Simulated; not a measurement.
# SbAs: other elements on the same sites, part 3 of 4

The structure type of SbAs is kept and its elements are changed: Sb → In; As → Bi. Wanted are volume, gap and formation energy of each.

DFT r2SCAN, scalar-relativistic, plane waves, PAW.

## 5. Second relaxation (InAs)

Contents of input.yaml:

```yaml
crystal:
  lattice:
    - [2.0094478521, 1.1601552583, 3.2812002778]
    - [-2.0094478521, 1.1601552583, 3.2812002778]
    - [0.0, -2.3203105167, 3.2812002778]
  atoms:
    - { symbol: In, position: [0.5, 0.5, 0.5] }
    - { symbol: As, position: [0.0, 0.0, 0.0] }
basis:
  ecutwfc: 500
kpoints:
  mp_grid: { grid: [12, 12, 12] }
hamiltonian:
  xc: r2scan
scf:
  occupations: { method: gaussian, width: 0.1 }
output:
  forces: true
  stress: true
  eigenvalues: true
relax:
  adjacent_minimum: "off"
  f_tol: 0.01
  max_steps: 60
  cell: { stress_tol: 0.1 }
```

What it wrote (excerpt; [...] marks lines left out):

```text
Warning: RAYON_NUM_THREADS=1 ignored (pool sized by the plan → 1); use --threads N
[...]
Pseudopotentials: kind: paw
Pseudopotential: In, paw, valence charge 13, recommended cutoff 500 eV (meta_gga), In.paw
Pseudopotential: As, paw, valence charge 15, recommended cutoff 500 eV (meta_gga), As.paw
Functional definition: r2SCAN
[...]
Crystal: 2 atoms, lattice volume = 45.896 Å³
[...]
--- Relaxed structure (1 steps of the walk, 1 accepted, 1 SCFs on fresh bases) ---
  F+E_penalty+E_count = -10476.70099591 eV   max|allowed force component| = 3.497e-29 eV/Å   (the final SCF, on the basis selected at the relaxed cell)
  cell:  # Å, volume = 45.8962 Å³
    - [2.009447852100765, 1.1601552583162251, 3.281200277805893]
    - [-2.009447852100765, 1.1601552583162251, 3.281200277805893]
    - [0.0, -2.3203105166824507, 3.2812002777882143]
  atoms:
    - { symbol: In, position: [0.49999999999999994, 0.49999999999999994, 0.5] }
    - { symbol: As, position: [0.0, 0.0, 0.0] }
```

Wall time 70 s (1 thread of an Arm CPU, shared host); peak memory 0.6 GiB.

Relaxation path:

| step | energy from step 1 (eV/cell) | largest force component (eV/Å) | pressure (GPa) | volume (Å³) |
| --- | --- | --- | --- | --- |
| 1 | 0.0000 | 0.0000 | -0.05 | 45.90 |
| 2 | 0.0000 | 0.0000 | -0.05 | 45.90 |

Step 1 is the start. Step 2 repeats the geometry before it on a plane-wave basis chosen anew for that cell, so its energy need not be comparable with the rows above.

Lengths and angles in the start's conventional setting:

|  | before | after | change |
| --- | --- | --- | --- |
| a (Å) | 5.683 | 5.683 | 0.0 % |
| b (Å) | 5.683 | 5.683 | 0.0 % |
| c (Å) | 5.683 | 5.683 | 0.0 % |
| volume (Å³/atom) | 22.95 | 22.95 | 0.0 % |
| shortest distance (Å) | 2.842 | 2.842 | 0.0 % |
| space group (0.01 Å) | Fm-3m | Fm-3m | same |

## 6. As → Bi: the starting cell

BiSb starts from the relaxed positions of SbAs, with all lengths scaled by 1.075, a guess from tabulated radii.

## 7. A first look at the start (BiSb)

Contents of input.yaml:

```yaml
crystal:
  lattice:
    - [2.2025667708, 1.271652518, 3.6093476618]
    - [-2.2025667708, 1.271652518, 3.6093476618]
    - [0.0, -2.5433050361, 3.6093476618]
  atoms:
    - { symbol: Sb, position: [0.5, 0.5, 0.5] }
    - { symbol: Bi, position: [0.0, 0.0, 0.0] }
basis:
  ecutwfc: 500
kpoints:
  mp_grid: { grid: [6, 6, 6] }
hamiltonian:
  xc: r2scan
scf:
  occupations: { method: gaussian, width: 0.1 }
output:
  forces: true
  stress: true
  eigenvalues: true
```

What it wrote (excerpt; [...] marks lines left out):

```text
Warning: RAYON_NUM_THREADS=1 ignored (pool sized by the plan → 1); use --threads N
[...]
Pseudopotentials: kind: paw
Pseudopotential: Sb, paw, valence charge 15, recommended cutoff 500 eV (meta_gga), Sb.paw
Pseudopotential: Bi, paw, valence charge 15, recommended cutoff 500 eV (meta_gga), Bi.paw
Functional definition: r2SCAN
[...]
Crystal: 2 atoms, lattice volume = 60.657 Å³
[...]
--- Stress (GPa, compression-positive) ---
        3.788764       0.000000      -0.000000
        0.000000       3.788764       0.000000
       -0.000000       0.000000       3.682050
  P = ⅓ Tr σ = 3.7532 GPa (37.532 kbar)
--- Band table (eV; the first three rows and the last of 32) ---
  k-point 0: bands = ["-18.8442", "-18.8442", "-18.8262", "-18.8251", "-18.8251", "-13.0112", "-13.0112", "-13.0060", "-13.0055", "-13.0055", "-3.0190", "5.1668", "9.0275", "9.0696", "9.0696", "14.3536", "14.3536", "14.3715", "16.2774"]
[...]
```

Wall time 13 s (1 thread of an Arm CPU, shared host); peak memory 0.57 GiB.

Read-out: pressure 3.8 GPa, largest force 0.00 eV/Å, gap on this mesh none (metal). The gap decides the next run's mesh: 12×12×12 points.

(Part 3 of 4 ends here.)
